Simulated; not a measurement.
**LaAs: response to strain**

LaAs is deformed so: zz strain of +2 %. What stress and forces result, by LAPW, PAW and all-electron datasets made for the crystal?

Computed with an electronic-structure code (DFT PBEsol, scalar-relativistic, unless a step's input says otherwise).

### Step 1. The structure to begin with

The structure is cubic, space group Fm-3m (No. 225). Conventional cell: a = 6.125 Å, b = 6.125 Å, c = 6.125 Å, α = 90.00°, β = 90.00°, γ = 90.00°. La (site symmetry m-3m) is surrounded by 6 As at 3.06 Å. As (site symmetry m-3m) is surrounded by 6 La at 3.06 Å.

Structure file:

```
La As
1.0
     0.00000    3.06250    3.06250
     3.06250    0.00000    3.06250
     3.06250    3.06250    0.00000
La As
1 1
Direct
  0.00000 0.00000 0.00000
  0.50000 0.50000 0.50000
```

Atoms are numbered in the order of the input: La1, As2.

### Step 2. After the deformation

Space group Fm-3m before, I4/mmm after.

### Step 3. All-electron LAPW

The input, input.yaml:

```yaml
crystal:
  lattice:
    - [0.0, 3.0625, 3.12375]
    - [3.0625, 0.0, 3.12375]
    - [3.0625, 3.0625, 0.0]
  atoms:
    - { symbol: La, position: [0.0, 0.0, 0.0] }
    - { symbol: As, position: [0.5, 0.5, 0.5] }
kpoints:
  mp_grid: { grid: [12, 12, 12] }
  band_path:
    path:
      - [0.0, 0.0, 0.0]
      - [0.0, 0.5, 0.5]
      - [0.25, 0.75, 0.5]
      - [0.0, 0.5, 0.0]
      - [0.0, 0.0, 0.0]
      - [0.5, 0.5, 0.0]
      - [0.3701460977, 0.6298539023, 0.0]
      - [-0.3701460977, 0.3701460977, 0.0]
      - [0.0, 0.0, 0.0]
    npoints: 5
scf:
  occupations: { method: fermi_dirac, width: 0.05 }
hamiltonian:
  xc: pbesol
  pseudopotentials: { kind: all_electron, lapw: { basis_error: 0.001 } }
output:
  forces: true
  stress: true
  eigenvalues: true
```

On the command line:

```bash
> dft run input.yaml --threads 1 --pin off --max-ram 3072MiB --backend cpu --events-out ev --progress --plain --runs-dir out
```

Log:

```text
LAPW: plane waves up to 6.724 Å⁻¹, error target 1.0e-3 eV per atom; small_component_spin mean_spin; As in spheres of 1.512 Å, 23 of its electrons in bands, Dirac shells []; La in spheres of 1.551 Å, 29 of its electrons in bands, Dirac shells []
Engine: dft
Pseudopotentials: kind: all_electron
Pseudopotential: La, LAPW, valence charge 29, Koelling and Harmon's equation, gaussian nucleus
Pseudopotential: As, LAPW, valence charge 23, Koelling and Harmon's equation, gaussian nucleus
Functional definition: PBEsol
  exchange = pbesol_x
  correlation = pbesol_c
Crystal: 2 atoms, lattice volume = 58.595 Å³
Basis set: ecut = 172.2700835031339 eV, 315 PW (Γ), exchange–correlation at level 2
Bands: 32, of which v1, the nominal top of the filled ones, is band 26 counted from 1 (25 counted from 0)
Symmetry: 16 space group operations
Space group: I4/mmm (ITA 139), of the structure as read, at distance tolerance 3.9e-5 Å
k-points: 163 of 1728
Non-local potential: La, projectors of the file, none
Non-local potential: As, projectors of the file, none
Initial density: superposition of atomic densities (chi_scale 0.1, normalization cell, long waves kept (reshape's long-wave potential 0.00 eV rms))
Initial wavefunctions: plane waves of lowest kinetic energy (no species holds an atomic orbital)
Functional: x = pbesol(κ = 0.804, μ = 0.12345679012345678), c = pbesol(β = 0.046)
iter 1 solved again at ethr=1.44e-3 eV; its pass at ethr=1.00e-1 eV (dr2=7.51e-1 eV) is discarded
SCF iter   1: F=—  HF=-292503.488617 eV  |F-HF|=—  |Δ(HF+E_count)|=         —  Δρ=2.40e-2  dr2=7.50e-1  ethr=1.44e-3  ⟨swp⟩=2.0  Hψ=32860  notcnv=0
preconditioner: auto → none  [insulator: Δε(μ)=0.124 eV  Ē_g=11.278 eV  σ=0.050 eV  W_gap=0.55  n_scr=14 (ndim 8)  ℏωp=18.2 eV  f_vac=0.000  D(μ)=0.04/eV (n_scr^D=0)  ε∞_Penn≈3.6]
iter 2 solved again at ethr=4.42e-5 eV; its pass at ethr=1.44e-3 eV (dr2=2.30e-2 eV) is discarded
SCF iter   2: F=—  HF=-292503.326506 eV  |F-HF|=—  |Δ(HF+E_count)|=   1.62e-1  Δρ=5.69e-3  dr2=2.30e-2  ethr=4.42e-5  ⟨swp⟩=2.0  Hψ=27622  notcnv=0
SCF iter   3: F=—  HF=-292503.300006 eV  |F-HF|=—  |Δ(HF+E_count)|=   2.65e-2  Δρ=4.51e-3  dr2=2.34e-2  ethr=4.41e-5  ⟨swp⟩=3.0  Hψ=17409  notcnv=0
SCF iter   4: F=—  HF=-292503.298146 eV  |F-HF|=—  |Δ(HF+E_count)|=         —  Δρ=2.14e-3  dr2=5.18e-3  ethr=4.41e-5  ⟨swp⟩=2.0  Hψ=15976  notcnv=0
the basis was enlarged: its passes take 140.8 KiB over the memory plan, 1 of 1 planned eigensolver slots
SCF iter   5: F=—  HF=-292503.297811 eV  |F-HF|=—  |Δ(HF+E_count)|=   3.35e-4  Δρ=4.89e-4  dr2=2.57e-4  ethr=9.97e-6  ⟨swp⟩=2.0  Hψ=15986  notcnv=0
SCF iter   6: F=—  HF=-292503.297814 eV  |F-HF|=—  |Δ(HF+E_count)|=   3.47e-6  Δρ=6.55e-5  dr2=3.65e-6  ethr=4.95e-7  ⟨swp⟩=2.0  Hψ=15986  notcnv=0
SCF iter   7: F=-292503.297815 eV  HF=-292503.297815 eV  |F-HF|=4.48e-8  |Δ(HF+E_count)|=   5.32e-7  Δρ=6.82e-6  dr2=1.77e-8  ethr=7.02e-9  ⟨swp⟩=2.1  Hψ=16001  notcnv=0
SCF 1 converged in 7 iterations: F = -292503.297815 eV  dr2 = 1.77e-8
NSCF: frozen V_eff on 41 k-points
SCF converged after 7 iterations
Free energy (F): -292503.297815 eV
Harris-Foulkes:  -292503.297815 eV  (|F-HF|=4.48e-8)
Internal energy: -292503.296444 eV  (E = F + TS)
E sigma→0 (E₀):  -292503.297130 eV
Entropy (-TS):   -0.001370 eV (-0.685 meV/atom)
Fermi energy:    11.910528 eV
--- Per-component energies (eV) ---
  E_band       = -3666.856958
  E_kinetic    = 309561.991782
  E_xc         = -7699.358187
  E_electrostatic = -594365.930039  (all electrons and nuclei)
  E_smearing   = -0.001370  (= −TS)
  E_closure    = 0.000000  (closes the sum)
  E_atoms      = -292489.817313  (free atoms, spherical and without spin; not in F)
  Σ components = -292503.297815   (vs F -292503.297815, Δ=0.00e0)
  Basis errors (estimates in eV, not in F): energy 3.9e-4 per atom: plane waves 3.5e-4 (1.9e-4 summed), levels above the bands 7.9e-25, relativity 2.6e-9, radial functions 4.2e-5, core shells 1.1e-10; eigenvalues (radial functions only) 1.3e-6; not estimated: angular momenta, meshes, grids; target (lapw.basis_error) 1.0e-3; muffin-tin radii As 1.512 Å, La 1.551 Å
--- Forces (eV/Å), atoms counted from 1 ---
  atom   1  La     0.00000000     0.00000000    -0.00000000
  atom   2  As     0.00000000     0.00000000     0.00000000
  max |Σ_I F_I| component: 1.18e-30 eV/Å
--- Stress (GPa, compression-positive) ---
       -0.913363       0.000000       0.000000
        0.000000      -0.913363       0.000000
        0.000000       0.000000      -3.371546
  P = ⅓ Tr σ = -1.7328 GPa (-17.328 kbar)
--- Band table (eV; the first three rows and the last of 163) ---
  k-point 0: bands = ["-246.5826", "-180.2755", "-180.2654", "-180.2654", "-171.2942", "-114.8586", "-114.8523", "-114.8523", "-84.4254", "-84.4254", "-84.4187", "-84.4065", "-84.3964", "-22.1162", "-22.1122", "-22.1041", "-22.1041", "-22.1002", "-20.1365", "-3.6815", "-3.6815", "-3.6760", "2.0210", "11.9615", "12.0220", "12.0220", "13.4175", "13.5686", "13.5686", "14.2306", "14.3159", "14.4719"]
  k-point 1: bands = ["-246.5826", "-180.2755", "-180.2654", "-180.2654", "-171.2942", "-114.8586", "-114.8523", "-114.8523", "-84.4254", "-84.4254", "-84.4187", "-84.4065", "-84.3964", "-22.1162", "-22.1123", "-22.1041", "-22.1040", "-22.1002", "-20.1341", "-3.7253", "-3.6831", "-3.6803", "2.1058", "11.6066", "11.7644", "11.8000", "13.4768", "13.6010", "13.6553", "14.3331", "14.4167", "14.5249"]
  k-point 2: bands = ["-246.5826", "-180.2755", "-180.2654", "-180.2654", "-171.2942", "-114.8586", "-114.8523", "-114.8523", "-84.4254", "-84.4254", "-84.4187", "-84.4065", "-84.3964", "-22.1162", "-22.1123", "-22.1040", "-22.1040", "-22.1001", "-20.1273", "-3.8441", "-3.6881", "-3.6876", "2.3372", "10.8230", "11.3052", "11.3390", "13.5102", "13.8007", "13.8660", "14.4951", "14.5278", "14.5779"]
  k-point 162: bands = ["-246.5826", "-180.2755", "-180.2654", "-180.2654", "-171.2942", "-114.8586", "-114.8523", "-114.8523", "-84.4254", "-84.4254", "-84.4187", "-84.4065", "-84.3964", "-22.1208", "-22.1120", "-22.1035", "-22.1035", "-22.1004", "-20.0845", "-4.0812", "-3.8340", "-3.8340", "2.3868", "10.6688", "11.7294", "11.7424", "11.7424", "14.4839", "14.5236", "14.5646", "14.5646", "14.6591"]
```

It took 36 s on 1 thread of Arm Neoverse V2, shared host; peak memory 0.57 GiB.

Result: pressure -1.73 GPa; no gap.

### Step 4. PAW on the default files

The input, input.yaml:

```yaml
crystal:
  lattice:
    - [0.0, 3.0625, 3.12375]
    - [3.0625, 0.0, 3.12375]
    - [3.0625, 3.0625, 0.0]
  atoms:
    - { symbol: La, position: [0.0, 0.0, 0.0] }
    - { symbol: As, position: [0.5, 0.5, 0.5] }
kpoints:
  mp_grid: { grid: [12, 12, 12] }
scf:
  occupations: { method: fermi_dirac, width: 0.05 }
hamiltonian:
  xc: pbesol
  pseudopotentials: { kind: paw }
output:
  forces: true
  stress: true
  eigenvalues: true
  efg: { contact_densities: true }
  write_density: true
  write_potential: true
  elf: true
  volumetric_format: npy
```

On the command line:

```bash
> dft run input.yaml --threads 1 --pin off --max-ram 3072MiB --backend cpu --events-out ev --progress --plain --runs-dir out
```

Log:

```text
La: output.efg is read without spin–orbit coupling, which moves field gradients at and beside such atoms by some per cent and up to a factor of two; PAW files take it under magnetization.noncollinear and magnetization.spin_orbit
[... 1 set-up line as earlier in the session ...]
Pseudopotentials: kind: paw
Pseudopotential: La, paw, valence charge 11, recommended cutoff 420 eV (normal)
Pseudopotential: As, paw, valence charge 15, recommended cutoff 420 eV (normal)
[... 3 set-up lines as earlier in the session ...]
Crystal: 2 atoms, lattice volume = 58.595 Å³
Basis set: ecut = 420 eV, 1163 PW (Γ), exchange–correlation on 60×60×60 points (8 copies of the dense FFT grid, shifted against one another)
Bands: 17, of which v1, the nominal top of the filled ones, is band 13 counted from 1 (12 counted from 0)
[... 2 set-up lines as earlier in the session ...]
k-points: 163 of 1728
Non-local potential: La, projectors of the file, l = 0: 3, l = 1: 2, l = 2: 2, l = 3: 3
Non-local potential: As, projectors of the file, l = 0: 2, l = 1: 2, l = 2: 3, l = 3: 1
PAW form: soft (Blöchl's): semilocal exchange-correlation on the pseudo side does not see the compensation charge
PAW frozen core: La, regenerated for the run's functional, and the local potential with it (the file was generated under x = pbe(κ = 0.804, μ = 0.2195149727645171), c = pbe(β = 0.06672455060314922))
PAW frozen core: As, regenerated for the run's functional, and the local potential with it (the file was generated under x = pbe(κ = 0.804, μ = 0.2195149727645171), c = pbe(β = 0.06672455060314922))
PAW one-centre angular grid: La, 590 points (default); XC on 64 Gauss nodes
PAW one-centre angular grid: As, 590 points (default); XC on 64 Gauss nodes
Initial density: superposition of atomic densities (neutral atoms: chi_scale 0, normalization atom), corrected by the library's trained network
Initial wavefunctions: pseudopotential atomic-orbital guess
[... 1 set-up line as earlier in the session ...]
SCF iter   1: F=—  HF=-10977.359012 eV  |F-HF|=—  |Δ(HF+E_count)|=         —  Δρ=1.89e-3  dr2=2.85e-3  ethr=1.77e-3  ⟨swp⟩=4.0  Hψ=11307  notcnv=0
preconditioner: auto → Kerker (q_TF=auto, 2.383 Å⁻¹)  [metal: Δε(μ)=0.027 eV  Ē_g=10.928 eV  σ=0.050 eV  W_gap=0.13  n_scr=14 (ndim 8)  ℏωp=18.2 eV  f_vac=0.000  D(μ)=0.15/eV (n_scr^D=0)]
SCF iter   2: F=—  HF=-10977.357753 eV  |F-HF|=—  |Δ(HF+E_count)|=   1.26e-3  Δρ=1.14e-3  dr2=9.32e-4  ethr=1.10e-5  ⟨swp⟩=2.0  Hψ=6165  notcnv=0
SCF iter   3: F=—  HF=-10977.357708 eV  |F-HF|=—  |Δ(HF+E_count)|=   4.45e-5  Δρ=4.78e-4  dr2=2.02e-4  ethr=3.58e-6  ⟨swp⟩=1.4  Hψ=3029  notcnv=0
SCF iter   4: F=—  HF=-10977.357691 eV  |F-HF|=—  |Δ(HF+E_count)|=   1.79e-5  Δρ=1.22e-4  dr2=8.50e-6  ethr=7.75e-7  ⟨swp⟩=2.0  Hψ=3429  notcnv=0
SCF iter   5: F=—  HF=-10977.357693 eV  |F-HF|=—  |Δ(HF+E_count)|=   2.90e-6  Δρ=3.50e-5  dr2=8.56e-7  ethr=3.27e-8  ⟨swp⟩=2.8  Hψ=4496  notcnv=0
SCF iter   6: F=-10977.357694 eV  HF=-10977.357694 eV  |F-HF|=2.73e-8  |Δ(HF+E_count)|=   1.23e-7  Δρ=1.24e-5  dr2=6.71e-8  ethr=3.85e-10  ⟨swp⟩=7.0  Hψ=19282  notcnv=0
SCF 1 converged in 6 iterations: F = -10977.357694 eV  dr2 = 6.71e-8
SCF converged after 6 iterations
Free energy (F): -10977.357694 eV
Harris-Foulkes:  -10977.357694 eV  (|F-HF|=2.73e-8)
Internal energy: -10977.356324 eV  (E = F + TS)
E sigma→0 (E₀):  -10977.357009 eV
Entropy (-TS):   -0.001370 eV (-0.685 meV/atom)
Fermi energy:    9.757875 eV
--- Per-component energies (eV) ---
  E_band       = -272.211889
  E_kinetic    = 294.910912
  E_local      = -2247.012223  (includes V_loc(G=0)·N_el)
  E_nonlocal   = -571.080353
  E_hartree    = 1156.097169
  E_xc         = -217.202275
  E_vxc        = -226.689974  (∫ρ·V_xc dr)
  E_paw        = -7122.090068  (= ΣΔE_a)
  E_vpaw       = 165.465474  (= ΣTr[D̂ρ^β])
  E_aug_tail   = 0.000009  (compensation charges beyond the density's cutoff)
  E_ewald      = -2272.115432
  E_core_change = 1.135938  (= ΣΔE_core)
  E_smearing   = -0.001370  (= −TS)
  E_closure    = -0.000000  (closes the sum)
  Σ components = -10977.357694   (vs F -10977.357694, Δ=0.00e0)
--- Forces (eV/Å), atoms counted from 1 ---
  atom   1  La    -0.00000000     0.00000000     0.00000000
  atom   2  As     0.00000000    -0.00000000     0.00000000
  max |Σ_I F_I| component: 1.58e-30 eV/Å
--- Stress (GPa, compression-positive) ---
       -0.939207       0.000000       0.000000
        0.000000      -0.939207       0.000000
        0.000000       0.000000      -3.394301
  P = ⅓ Tr σ = -1.7576 GPa (-17.576 kbar)
--- PAW observables at the nuclei: V_zz in 10²¹ V/m², potentials from the cell's mean, atoms counted from 1 ---
  atom   1  La V_zz =    +2.831055   η = 0.0000   by run symmetry: allowed
            electrostatic potential = -9874.867750 V   contact ρ = 2244021.827876 e/Å³
  atom   2  As V_zz =    +1.592260   η = 0.0000   by run symmetry: allowed
            electrostatic potential = -4518.156439 V   contact ρ = 235050.911146 e/Å³
--- Band table (eV; the first three rows and the last of 163) ---
  k-point 0: bands = ["-24.2715", "-24.2675", "-24.2594", "-24.2594", "-24.2556", "-22.2916", "-5.8343", "-5.8343", "-5.8292", "-0.1300", "9.8078", "9.8682", "9.8682", "11.2670", "11.4181", "11.4181", "12.0617"]
  k-point 1: bands = ["-24.2715", "-24.2675", "-24.2594", "-24.2594", "-24.2556", "-22.2891", "-5.8782", "-5.8359", "-5.8334", "-0.0452", "9.4537", "9.6115", "9.6471", "11.3244", "11.4491", "11.5039", "12.1648"]
  k-point 2: bands = ["-24.2715", "-24.2676", "-24.2594", "-24.2594", "-24.2555", "-22.2824", "-5.9970", "-5.8411", "-5.8403", "0.1863", "8.6710", "9.1532", "9.1870", "11.3546", "11.6470", "11.7123", "12.3262"]
  k-point 162: bands = ["-24.2761", "-24.2673", "-24.2588", "-24.2588", "-24.2557", "-22.2395", "-6.2341", "-5.9867", "-5.9867", "0.2355", "8.5170", "9.5786", "9.5896", "9.5896", "12.3129", "12.3529", "12.3933"]
```

It took 12 s on 1 thread of Arm Neoverse V2, shared host; peak memory 0.5 GiB.

In short: pressure -1.76 GPa; no gap; Vzz La1 2.83 (η = 0.00), As2 1.59 (η = 0.00) (10²¹ V/m²).

The fields are shown in the conventional cell of this run's space group, carried over from its grid by interpolation.

Density in a lattice plane of the grid's cell (edges 4.33 and 6.25 Å, at 0.000 of the third edge), which holds La and As.

Ten even steps from ' ' (0.04 e/Å³) to '@' (33.84 e/Å³):
```
                                
                                
                                
                                
                                
                                
                                
                                
++--                          --
@@++..                      ..++
++--                          --
                                
                                
                                
                                
                                
                                
                                
                                
                                
```
Columns run along the first of these edges and rows up along the second, over one cell in 16 and 20 even steps from the bottom left corner. Atoms in the plane (fractional): La at (0.00, 0.00), As at (0.00, 0.50).

ELF in the same plane.

Ten even steps from ' ' (0.02) to '@' (0.84):
```
::==%%@@**..    ..    ..**@@%%==
%%@@@@%%==      ..      ==%%@@@@
@@@@##==..      ..      ..==##@@
====::..        ..        ..::==
::::::::......      ......::::::
######**++==::......::==++**####
%%%%%%%%%%**--......--**%%%%%%%%
++**##%%%%##==::..::==##%%%%##**
::--**##%%%%++::..::++%%%%##**--
--::==##%%%%++::..::++%%%%##==::
::--**##%%%%++::..::++%%%%##**--
++**##%%%%##==::..::==##%%%%##**
%%%%%%%%%%**--......--**%%%%%%%%
######**++==::......::==++**####
::::::::......      ......::::::
====::..        ..        ..::==
@@@@##==..      ..      ..==##@@
%%@@@@%%==      ..      ==%%@@@@
::==%%@@**..    ..    ..**@@%%==
  ..##@@##::    ..    ::##@@##..
```
Columns run along the first of these edges and rows up along the second, over one cell in 16 and 20 even steps from the bottom left corner. Atoms in the plane (fractional): La at (0.00, 0.00), As at (0.00, 0.50).

Both are smooth fields of the valence electrons: close to the nuclei they are not physical.

The highest ELF values outside the cores: 0.73 beside As, off the lines to its neighbours, 1.3 Å from As.

(Continued in part 2 of 2.)
